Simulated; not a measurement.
# YTiSi: one candidate structure, part 3 of 3

Where does YTiSi go from the start given, structure listed in a database for this formula (P4/nmm, No. 129)?

DFT r2SCAN, scalar-relativistic, plane waves, PAW. Earlier steps stand in the parts before.

## 4. Full relaxation

File input.yaml:

```yaml
crystal:
  lattice:
    - [4.0386001071, 0.0, 0.0]
    - [0.0, 4.0386001071, 0.0]
    - [0.0, 0.0, 7.599502974]
  atoms:
    - { symbol: "Y", position: [0.0, 0.5, 0.3427759243] }
    - { symbol: "Y", position: [0.5, 0.0, 0.6572240757] }
    - { symbol: Ti, position: [0.0, 0.0, 0.0] }
    - { symbol: Ti, position: [0.5, 0.5, 0.0] }
    - { symbol: Si, position: [0.0, 0.5, 0.7653841183] }
    - { symbol: Si, position: [0.5, 0.0, 0.2346158817] }
basis:
  ecutwfc: 500
kpoints:
  mp_grid: { grid: [10, 10, 6] }
hamiltonian:
  xc: r2scan
scf:
  occupations: { method: gaussian, width: 0.1 }
output:
  forces: true
  stress: true
  eigenvalues: true
relax:
  adjacent_minimum: "off"
  f_tol: 0.01
  max_steps: 80
  cell: { stress_tol: 0.05 }
```

The run is started by

```bash
dft run input.yaml --threads 1 --pin off --max-ram 2560MiB --backend cpu --events-out ev --progress --plain --runs-dir out
```

Log:

```text
Warning: RAYON_NUM_THREADS=1 ignored (pool sized by the plan → 1); use --threads N
Engine: dft, aarch64-unknown-linux-gnu
Pseudopotentials: kind: paw
Pseudopotential: Y, paw, valence charge 11, recommended cutoff 500 eV (meta_gga), Y.paw
Pseudopotential: Ti, paw, valence charge 12, recommended cutoff 500 eV (meta_gga), Ti.paw
Pseudopotential: Si, paw, valence charge 4, recommended cutoff 500 eV (meta_gga), Si.paw
Functional definition: r2SCAN
  parameter k0 = 0.174
  parameter k1 = 0.065
  parameter a1 = 4.9479
  exchange = r2scan_x(k0 = k0, k1 = k1, a1 = a1)
  correlation = r2scan_c
Crystal: 6 atoms, lattice volume = 123.950 Å³
Basis set: ecut = 500 eV, 3179 PW (Γ), exchange–correlation on 120×120×240 points (64 copies of the dense FFT grid, shifted against one another)
Bands: 33, of which v1, the nominal top of the filled ones, is band 27 counted from 1 (26 counted from 0)
Symmetry: 16 space group operations
Space group: P4/nmm (ITA 129), of the structure as read, at distance tolerance 5.0e-5 Å
k-points: 84 of 600
Non-local potential: Y, projectors of the file, l = 0: 3, l = 1: 2, l = 2: 2, l = 3: 1
Non-local potential: Ti, projectors of the file, l = 0: 3, l = 1: 2, l = 2: 3, l = 3: 1
Non-local potential: Si, projectors of the file, l = 0: 2, l = 1: 2, l = 2: 2
PAW form: soft (Blöchl's): semilocal exchange-correlation on the pseudo side does not see the compensation charge
PAW frozen core: Y, regenerated for the run's functional (the file was generated under x = pbe(κ = 0.804, μ = 0.2195149727645171), c = pbe(β = 0.06672455060314922))
PAW frozen core: Ti, regenerated for the run's functional (the file was generated under x = pbe(κ = 0.804, μ = 0.2195149727645171), c = pbe(β = 0.06672455060314922))
PAW frozen core: Si, regenerated for the run's functional (the file was generated under x = pbe(κ = 0.804, μ = 0.2195149727645171), c = pbe(β = 0.06672455060314922))
PAW one-centre angular grid: Y, 590 points (default); XC on 160 Gauss nodes
PAW one-centre angular grid: Ti, 590 points (default); XC on 160 Gauss nodes
PAW one-centre angular grid: Si, 302 points (default); XC on 160 Gauss nodes
Initial density: superposition of atomic densities (neutral atoms: chi_scale 0, normalization atom), corrected by the library's trained network
Initial wavefunctions: pseudopotential atomic-orbital guess
Functional: x = r2scan, c = r2scan; τ floored in thin density (d = 2e-4 eV/Å³)
SCF iter   1: F=—  HF=-14010.582853 eV  |F-HF|=—  |Δ(HF+E_count)|=         —  Δρ=1.34e-2  dr2=3.78e-1  dr2_τ=4.07e-2  ethr=1.77e-3  ⟨swp⟩=5.9  Hψ=12319  notcnv=0
preconditioner: auto → Kerker (q_TF=auto, 2.375 Å⁻¹)  [metal: Δε(μ)=0.009 eV  Ē_g=4.305 eV  σ=0.100 eV  W_gap=0.05  n_scr=36 (ndim 8)  ℏωp=15.6 eV  f_vac=0.000  D(μ)=6.24/eV (n_scr^D=54)]
SCF iter   2: F=—  HF=-14010.704364 eV  |F-HF|=—  |Δ(HF+E_count)|=   1.22e-1  Δρ=1.01e-2  dr2=5.38e-1  dr2_τ=1.66e-2  ethr=6.99e-4  ⟨swp⟩=3.8  Hψ=6363  notcnv=0  defer=56
SCF iter   3: F=—  HF=-14010.681814 eV  |F-HF|=—  |Δ(HF+E_count)|=   2.25e-2  Δρ=3.51e-3  dr2=3.72e-2  dr2_τ=3.28e-4  ethr=6.99e-4  ⟨swp⟩=2.1  Hψ=3323  notcnv=0  defer=56
SCF iter   4: F=—  HF=-14010.680622 eV  |F-HF|=—  |Δ(HF+E_count)|=   1.19e-3  Δρ=8.92e-4  dr2=3.01e-3  dr2_τ=8.20e-5  ethr=6.89e-5  ⟨swp⟩=2.0  Hψ=3611  notcnv=0  defer=56
SCF iter   5: F=—  HF=-14010.680665 eV  |F-HF|=—  |Δ(HF+E_count)|=   4.31e-5  Δρ=2.52e-4  dr2=2.51e-4  dr2_τ=5.43e-6  ethr=5.58e-6  ⟨swp⟩=1.8  Hψ=3000  notcnv=0  defer=56
SCF iter   6: F=—  HF=-14010.680672 eV  |F-HF|=—  |Δ(HF+E_count)|=   7.30e-6  Δρ=6.54e-5  dr2=5.70e-6  dr2_τ=2.09e-7  ethr=4.64e-7  ⟨swp⟩=1.2  Hψ=2748  notcnv=0  defer=56
SCF iter   7: F=—  HF=-14010.680673 eV  |F-HF|=—  |Δ(HF+E_count)|=   8.56e-7  Δρ=1.79e-5  dr2=5.83e-7  dr2_τ=1.06e-8  ethr=1.05e-8  ⟨swp⟩=2.0  Hψ=3704  notcnv=0  defer=54
SCF iter   8: F=-14010.680673 eV  HF=-14010.680673 eV  |F-HF|=3.63e-9  |Δ(HF+E_count)|=   2.52e-7  Δρ=4.25e-6  dr2=2.55e-8  dr2_τ=5.87e-10  ethr=1.85e-10  ⟨swp⟩=8.8  Hψ=11488  notcnv=0
SCF 1 converged in 8 iterations: F = -14010.680673 eV  dr2 = 2.55e-8
relax step   1: F+E_penalty+E_count = -14010.68067329 eV  Δ(F+E_penalty+E_count) = +0.000e0 eV  max|allowed force component| = 6.253e-2 eV/Å  Δτ_max = 0.0000 Å  P = -0.145 GPa  Ω = 123.950 Å³  (8 SCF iters, dr2 threshold 1.00e-7 eV, accepted)
Crystal: 6 atoms, lattice volume = 123.202 Å³
Basis set: ecut = 500 eV, 3139 PW (Γ), exchange–correlation on 120×120×240 points (64 copies of the dense FFT grid, shifted against one another)
Initial density: handed on by an earlier stage of this run
Initial wavefunctions: those handed on with the density
iter 1 solved again at ethr=8.88e-5 eV; its pass at ethr=3.10e-3 eV (dr2=4.80e-2 eV) is discarded
SCF iter   1: F=—  HF=-14010.676626 eV  |F-HF|=—  |Δ(HF+E_count)|=         —  Δρ=2.69e-3  dr2=4.81e-2  dr2_τ=7.22e-3  ethr=8.88e-5  ⟨swp⟩=1.0  Hψ=13279  notcnv=0
preconditioner: auto → Kerker (q_TF=auto, 2.378 Å⁻¹)  [metal: Δε(μ)=0.016 eV  Ē_g=4.206 eV  σ=0.100 eV  W_gap=0.09  n_scr=36 (ndim 8)  ℏωp=15.7 eV  f_vac=0.000  D(μ)=6.34/eV (n_scr^D=54)]
SCF iter   2: F=—  HF=-14010.683274 eV  |F-HF|=—  |Δ(HF+E_count)|=   6.65e-3  Δρ=2.71e-3  dr2=2.19e-2  dr2_τ=1.31e-3  ethr=8.88e-5  ⟨swp⟩=2.0  Hψ=3626  notcnv=0
SCF iter   3: F=—  HF=-14010.682179 eV  |F-HF|=—  |Δ(HF+E_count)|=   1.09e-3  Δρ=5.77e-4  dr2=5.97e-4  dr2_τ=1.04e-5  ethr=4.05e-5  ⟨swp⟩=1.7  Hψ=2903  notcnv=0
SCF iter   4: F=—  HF=-14010.682132 eV  |F-HF|=—  |Δ(HF+E_count)|=   4.67e-5  Δρ=1.24e-4  dr2=2.77e-5  dr2_τ=2.24e-6  ethr=1.10e-6  ⟨swp⟩=2.7  Hψ=4732  notcnv=0
SCF iter   5: F=—  HF=-14010.682145 eV  |F-HF|=—  |Δ(HF+E_count)|=   1.28e-5  Δρ=6.17e-5  dr2=9.28e-6  dr2_τ=1.80e-7  ethr=5.13e-8  ⟨swp⟩=2.0  Hψ=3632  notcnv=0
SCF iter   6: F=—  HF=-14010.682148 eV  |F-HF|=—  |Δ(HF+E_count)|=   2.91e-6  Δρ=1.91e-5  dr2=1.59e-6  dr2_τ=8.92e-9  ethr=1.72e-8  ⟨swp⟩=2.0  Hψ=3627  notcnv=0
SCF iter   7: F=—  HF=-14010.682148 eV  |F-HF|=—  |Δ(HF+E_count)|=   3.45e-7  Δρ=1.26e-5  dr2=7.86e-7  dr2_τ=1.11e-8  ethr=1.11e-9  ⟨swp⟩=5.6  Hψ=10761  notcnv=0
SCF iter   8: F=-14010.682148 eV  HF=-14010.682148 eV  |F-HF|=1.81e-9  |Δ(HF+E_count)|=   8.06e-9  Δρ=2.20e-6  dr2=1.11e-8  dr2_τ=2.43e-10  ethr=1.11e-9  ⟨swp⟩=3.7  Hψ=7227  notcnv=0
SCF 2 converged in 8 iterations: F = -14010.682148 eV  dr2 = 1.11e-8
relax step   2: F+E_penalty+E_count = -14010.68214832 eV  Δ(F+E_penalty+E_count) = -1.475e-3 eV  max|allowed force component| = 3.536e-2 eV/Å  Δτ_max = 0.0172 Å  P = +0.276 GPa  Ω = 123.202 Å³  energy of the carried Pulay correction = +2.078e-4 eV  (8 SCF iters, dr2 threshold 6.00e-7 eV, accepted)
Crystal: 6 atoms, lattice volume = 123.648 Å³
Basis set: ecut = 500 eV, 3163 PW (Γ), exchange–correlation on 120×120×240 points (64 copies of the dense FFT grid, shifted against one another)
iter 1 solved again at ethr=7.24e-6 eV; its pass at ethr=3.10e-3 eV (dr2=3.91e-3 eV) is discarded
SCF iter   1: F=—  HF=-14010.681780 eV  |F-HF|=—  |Δ(HF+E_count)|=         —  Δρ=8.13e-4  dr2=4.07e-3  dr2_τ=6.15e-4  ethr=7.24e-6  ⟨swp⟩=1.0  Hψ=11983  notcnv=0
preconditioner: auto → Kerker (q_TF=auto, 2.376 Å⁻¹)  [metal: Δε(μ)=0.010 eV  Ē_g=4.197 eV  σ=0.100 eV  W_gap=0.06  n_scr=36 (ndim 8)  ℏωp=15.7 eV  f_vac=0.000  D(μ)=6.29/eV (n_scr^D=54)]
SCF iter   2: F=—  HF=-14010.682756 eV  |F-HF|=—  |Δ(HF+E_count)|=   9.76e-4  Δρ=8.21e-4  dr2=2.17e-3  dr2_τ=1.20e-4  ethr=7.24e-6  ⟨swp⟩=2.0  Hψ=3200  notcnv=0
SCF iter   3: F=—  HF=-14010.682650 eV  |F-HF|=—  |Δ(HF+E_count)|=   1.05e-4  Δρ=1.68e-4  dr2=3.31e-5  dr2_τ=9.02e-7  ethr=4.03e-6  ⟨swp⟩=1.6  Hψ=2874  notcnv=0
SCF iter   4: F=—  HF=-14010.682652 eV  |F-HF|=—  |Δ(HF+E_count)|=   1.29e-6  Δρ=3.81e-5  dr2=3.31e-6  dr2_τ=1.42e-7  ethr=6.13e-8  ⟨swp⟩=2.0  Hψ=4728  notcnv=0
SCF iter   5: F=—  HF=-14010.682653 eV  |F-HF|=—  |Δ(HF+E_count)|=   1.20e-6  Δρ=2.52e-5  dr2=2.46e-6  dr2_τ=2.49e-8  ethr=7.40e-10  ⟨swp⟩=5.8  Hψ=11034  notcnv=0
SCF iter   6: F=-14010.682653 eV  HF=-14010.682653 eV  |F-HF|=9.25e-8  |Δ(HF+E_count)|=   4.09e-7  Δρ=5.99e-6  dr2=1.90e-7  dr2_τ=1.99e-9  ethr=7.40e-10  ⟨swp⟩=3.0  Hψ=9296  notcnv=0
SCF 3 converged in 6 iterations: F = -14010.682653 eV  dr2 = 1.90e-7
relax step   3: F+E_penalty+E_count = -14010.68265309 eV  Δ(F+E_penalty+E_count) = -5.048e-4 eV  max|allowed force component| = 4.249e-3 eV/Å  Δτ_max = 0.0060 Å  P = -0.040 GPa  Ω = 123.648 Å³  energy of the carried Pulay correction = +8.366e-5 eV  (6 SCF iters, dr2 threshold 4.00e-7 eV, accepted)
Initial wavefunctions: pseudopotential atomic-orbital guess (no wavefunctions were taken with the density)
iter 1 solved again at ethr=2.03e-7 eV; its pass at ethr=3.10e-3 eV (dr2=1.10e-4 eV) is discarded
SCF iter   1: F=—  HF=-14010.682564 eV  |F-HF|=—  |Δ(HF+E_count)|=         —  Δρ=1.75e-5  dr2=1.97e-7  dr2_τ=1.31e-7  ethr=2.03e-7  ⟨swp⟩=3.0  Hψ=18585  notcnv=0
preconditioner: auto → Kerker (q_TF=auto, 2.376 Å⁻¹)  [metal: Δε(μ)=0.015 eV  Ē_g=4.199 eV  σ=0.100 eV  W_gap=0.08  n_scr=36 (ndim 8)  ℏωp=15.7 eV  f_vac=0.000  D(μ)=6.31/eV (n_scr^D=54)]
SCF iter   2: F=—  HF=-14010.682565 eV  |F-HF|=—  |Δ(HF+E_count)|=   1.68e-6  Δρ=9.48e-6  dr2=5.35e-8  dr2_τ=1.91e-8  ethr=3.64e-10  ⟨swp⟩=2.0  Hψ=3714  notcnv=0
SCF iter   3: F=—  HF=-14010.682566 eV  |F-HF|=—  |Δ(HF+E_count)|=   6.16e-7  Δρ=7.23e-6  dr2=2.75e-7  dr2_τ=5.32e-9  ethr=9.92e-11  ⟨swp⟩=2.0  Hψ=4187  notcnv=0  recentre
SCF iter   4: F=—  HF=-14010.682566 eV  |F-HF|=—  |Δ(HF+E_count)|=   9.44e-8  Δρ=3.43e-6  dr2=4.04e-9  dr2_τ=2.83e-9  ethr=9.92e-11  ⟨swp⟩=2.0  Hψ=3553  notcnv=0
SCF iter   5: F=—  HF=-14010.682566 eV  |F-HF|=—  |Δ(HF+E_count)|=   9.72e-8  Δρ=4.09e-7  dr2=1.15e-10  dr2_τ=6.77e-11  ethr=7.49e-12  ⟨swp⟩=2.0  Hψ=3987  notcnv=0
SCF iter   6: F=-14010.682566 eV  HF=-14010.682566 eV  |F-HF|=3.27e-11  |Δ(HF+E_count)|=  5.09e-10  Δρ=1.22e-7  dr2=1.78e-11  dr2_τ=1.89e-12  ethr=1.00e-12  ⟨swp⟩=4.6  Hψ=9473  notcnv=0
SCF 4 converged in 6 iterations: F = -14010.682566 eV  dr2 = 1.78e-11
relax step   4: F+E_penalty+E_count = -14010.68256601 eV  Δ(F+E_penalty+E_count) = +8.708e-5 eV  max|allowed force component| = 4.536e-3 eV/Å  Δτ_max = 0.0000 Å  P = -0.040 GPa  Ω = 123.648 Å³  stress off target by 4.96e-2 GPa  SCF on the basis re-selected at this cell (its energy is not comparable with the rows above)  (6 SCF iters)
basis re-selected at this cell: Δ(F+E_penalty+E_count) = +8.708e-5 eV, ΔP = -0.000 GPa vs the last step (what re-selecting the basis moved, of the pressure what is left beyond the Pulay correction that the steps carried, after the strain that the cell walked since its last selection, with what the two solves' SCF thresholds leave and, on support functions, any second-order correction that the steps lacked; it is no measure of the basis error at this ecutwfc). This SCF's stress stands 4.96e-2 GPa from its target on what of the cell is left free (relax.cell.stress_tol is 5.00e-2 GPa) and its largest allowed force component is 4.54e-3 eV/Å (relax.f_tol is 1.00e-2 eV/Å): within both
SCF converged after 6 iterations
Free energy (F): -14010.682566 eV
Harris-Foulkes:  -14010.682566 eV  (|F-HF|=3.27e-11)
Internal energy: -14010.651012 eV  (E = F + TS)
E sigma→0 (E₀):  -14010.666789 eV
Entropy (-TS):   -0.031554 eV (-5.259 meV/atom)
Fermi energy:    10.891912 eV
--- Per-component energies (eV) ---
  E_band       = -573.583592
  E_kinetic    = 1237.643952
  E_local      = -3574.740290  (includes V_loc(G=0)·N_el)
  E_nonlocal   = 163.513660
  E_hartree    = 1415.036440
  E_xc         = -627.247915
  E_vxc        = -812.046418  (∫ρ·V_xc dr)
  E_paw        = -8835.749348  (= ΣΔE_a)
  E_vpaw       = -464.149584  (= ΣTr[D̂ρ^β])
  E_aug_tail   = 0.000195  (compensation charges beyond the density's cutoff)
  E_vtau       = 46.121986  (kinetic-family band-sum trace: ∫τ·v_τ [+ j·A + Jᵃ·Aᵃ] dr)
  E_ewald      = -3788.140019
  E_core_change = -0.967687  (= ΣΔE_core)
  E_smearing   = -0.031554  (= −TS)
  E_closure    = 0.000000  (closes the sum)
  Σ components = -14010.682566   (vs F -14010.682566, Δ=0.00e0)
--- Forces (eV/Å), atoms counted from 1 ---
  atom   1  Y      0.00000000     0.00000000     0.00321493
  atom   2  Y      0.00000000     0.00000000    -0.00321493
  atom   3  Ti     0.00000000     0.00000000    -0.00000000
  atom   4  Ti     0.00000000     0.00000000    -0.00000000
  atom   5  Si     0.00000000     0.00000000     0.00453578
  atom   6  Si     0.00000000     0.00000000    -0.00453578
  max |Σ_I F_I| component: 4.16e-17 eV/Å
--- Stress (GPa, compression-positive) ---
       -0.035828       0.000000       0.000000
        0.000000      -0.035828       0.000000
        0.000000       0.000000      -0.049631
  P = ⅓ Tr σ = -0.0404 GPa (-0.404 kbar)
--- Band table (eV; the first three rows and the last of 84) ---
  k-point 0: bands = ["-48.1344", "-48.0326", "-32.8253", "-32.7949", "-23.4449", "-23.4449", "-23.4119", "-23.3043", "-23.0706", "-23.0706", "-12.2454", "-12.2051", "-12.2051", "-12.1045", "-12.1045", "-12.0918", "1.7127", "2.9372", "6.5523", "8.3150", "9.0359", "9.0359", "9.8385", "10.0683", "10.1333", "10.6560", "10.6560", "10.7978", "11.7747", "12.6628", "12.6628", "13.4741", "13.5208"]
  k-point 1: bands = ["-48.1344", "-48.0326", "-32.8254", "-32.7948", "-23.4449", "-23.4449", "-23.4119", "-23.3043", "-23.0706", "-23.0706", "-12.2437", "-12.2053", "-12.2053", "-12.1043", "-12.1043", "-12.0938", "1.7762", "2.8524", "6.5991", "8.1412", "9.0575", "9.0575", "9.9137", "10.1152", "10.1357", "10.6060", "10.6060", "10.9783", "11.5043", "12.7000", "12.7000", "13.6616", "13.6674"]
  k-point 2: bands = ["-48.1344", "-48.0326", "-32.8255", "-32.7947", "-23.4449", "-23.4449", "-23.4119", "-23.3043", "-23.0706", "-23.0706", "-12.2401", "-12.2058", "-12.2058", "-12.1039", "-12.1039", "-12.0979", "1.9456", "2.6403", "6.7416", "7.7660", "9.1042", "9.1042", "10.1322", "10.1404", "10.3024", "10.5039", "10.5039", "11.0085", "11.2035", "12.8345", "12.8345", "13.4059", "13.4059"]
  k-point 83: bands = ["-48.0825", "-48.0825", "-32.7992", "-32.7992", "-23.5076", "-23.5076", "-23.3557", "-23.3557", "-23.0321", "-23.0321", "-12.3289", "-12.3289", "-12.1813", "-12.1813", "-12.1445", "-12.1445", "3.4830", "3.4830", "7.3468", "7.3468", "8.8225", "8.8225", "8.9304", "8.9304", "10.1043", "10.1043", "10.8467", "10.8467", "11.0048", "11.0048", "12.8377", "12.8377", "13.3714"]
--- Relaxed structure (3 steps of the walk, 3 accepted, 1 SCFs on fresh bases) ---
  F+E_penalty+E_count = -14010.68256601 eV   max|allowed force component| = 4.536e-3 eV/Å   (the final SCF, on the basis selected at the relaxed cell)
  cell:  # Å, volume = 123.6484 Å³
    - [4.044024160754262, -1.9499900096897402e-35, 0.0]
    - [-1.9499900096897402e-35, 4.044024160754262, 0.0]
    - [0.0, 0.0, 7.560684627492349]
  atoms:
    - { symbol: Y, position: [1.1021653932233484e-36, 0.5, 0.3435573941049827] }
    - { symbol: Y, position: [0.5, -1.241876499406591e-37, 0.6564426058950172] }
    - { symbol: Ti, position: [6.364617059458772e-37, 6.209382497032949e-38, -5.706700431303782e-20] }
    - { symbol: Ti, position: [0.5, 0.5, -5.706700431303782e-20] }
    - { symbol: Si, position: [-2.2509011551744443e-36, 0.5, 0.7639077633641675] }
    - { symbol: Si, position: [0.5, -6.830320746736246e-37, 0.23609223663583237] }
```

Run time: 3.6 min. Hardware: 1 thread of Arm Neoverse V1, shared host; peak memory 0.87 GiB.

The steps of the relaxation:

| step | E - E(step 1) (eV/cell) | largest force component (eV/Å) | pressure (GPa) | volume (Å³) |
| --- | --- | --- | --- | --- |
| 1 | 0.0000 | 0.0625 | -0.14 | 123.95 |
| 2 | -0.0015 | 0.0354 | 0.28 | 123.20 |
| 3 | -0.0020 | 0.0042 | -0.04 | 123.65 |
| 4 | -0.0019 | 0.0045 | -0.04 | 123.65 |

Step 1 is the start. Step 4 repeats the geometry before it on a plane-wave basis chosen anew for that cell, so its energy need not be comparable with the rows above.

|  | before | after | change |
| --- | --- | --- | --- |
| a (Å) | 4.039 | 4.044 | +0.1 % |
| b (Å) | 4.039 | 4.044 | +0.1 % |
| c (Å) | 7.600 | 7.561 | -0.5 % |
| volume (Å³/atom) | 20.66 | 20.61 | -0.2 % |
| shortest distance (Å) | 2.694 | 2.697 | +0.1 % |
| space group (0.01 Å) | P4/nmm | P4/nmm | same |

Forces and stress were held to the start's 16 operations: a distortion of lower symmetry was not tested.

## 5. Variant: xc_grid 3, hubbard.sites [{species: Ti, l: d, u_eff: 2.0}], hubbard.double_counting fll

File input.yaml:

```yaml
crystal:
  lattice:
    - [4.0440241608, 0.0, 0.0]
    - [0.0, 4.0440241608, 0.0]
    - [0.0, 0.0, 7.5606846275]
  atoms:
    - { symbol: "Y", position: [0.0, 0.5, 0.3435573941] }
    - { symbol: "Y", position: [0.5, 0.0, 0.6564426059] }
    - { symbol: Ti, position: [0.0, 0.0, 0.0] }
    - { symbol: Ti, position: [0.5, 0.5, 0.0] }
    - { symbol: Si, position: [0.0, 0.5, 0.7639077634] }
    - { symbol: Si, position: [0.5, 0.0, 0.2360922366] }
basis:
  ecutwfc: 500
  xc_grid: 3
kpoints:
  mp_grid: { grid: [10, 10, 6] }
hamiltonian:
  xc: r2scan
  hubbard: { sites: [{ species: Ti, l: d, u_eff: 2.0 }], double_counting: fll }
scf:
  occupations: { method: gaussian, width: 0.1 }
output:
  forces: true
  eigenvalues: true
  stress: true
```

The run is started by

```bash
dft run input.yaml --threads 1 --pin off --max-ram 2560MiB --backend cpu --events-out ev --progress --plain --runs-dir out
```

Log, shortened:

```text
Warning: RAYON_NUM_THREADS=1 ignored (pool sized by the plan → 1); use --threads N
Y: projections on atomic orbitals take those of the free atom [Ar 3d10] 4s2 4p6 4d1 5s2, of charge +0.00 (hamiltonian.pseudopotentials.projection_atoms); the dataset's partial waves leave at most 3.7e-6 of an orbital's norm unspanned inside its sphere
[...]
  atom   3  Ti     0.00000000     0.00000000    -0.00000000
  atom   4  Ti    -0.00000000     0.00000000    -0.00000000
  atom   5  Si    -0.00000000     0.00000000    -0.01479968
  atom   6  Si     0.00000000     0.00000000     0.01479968
[...]
--- Stress (GPa, compression-positive) ---
        1.363147      -0.000000       0.000000
       -0.000000       1.363147      -0.000000
        0.000000      -0.000000      -0.193340
  P = ⅓ Tr σ = 0.8443 GPa (8.443 kbar)
--- Band table (eV; the first three rows and the last of 84) ---
[...]
Occupation matrices written to <dir>
```

It took 71 s on 1 thread of Arm Neoverse V1, shared host; peak memory 1.1 GiB.

```tsv
run	ending	energy change	pressure (GPa)	gap (eV)	force (eV/Å)	cycles	time
step 4	converged	0	0.0	0.00	0.00	-	3.6 min
variant	converged	+668.2 meV/atom (Hubbard term changed: no physical gain or loss)	0.8	0.00	0.24	10	71 s
```

Changing the numerical grids, Hubbard U and double counting of the Hubbard term moves the energy by +668.2 meV/atom, and the pressure goes from 0.0 to 0.8 GPa and the largest force goes from 0.00 to 0.24 eV/Å. The U term adds an energy of its own, so the shift says nothing about which run is better.

## 6. Results

The summary covers parts 1 to 3. Changes of volume or cell count from the first structure of part 1.

| quantity | value |
| --- | --- |
| cell | a = 4.044 Å, b = 4.044 Å, c = 7.561 Å, α = 90.00°, β = 90.00°, γ = 90.00° |
| space group | P4/nmm (No. 129) |
| volume | 20.61 Å³/atom |
| gap on the mesh | none (metal) |

What this shows: The space group stayed P4/nmm, and from the first guess the volume went from 20.68 to 20.61 Å³/atom.
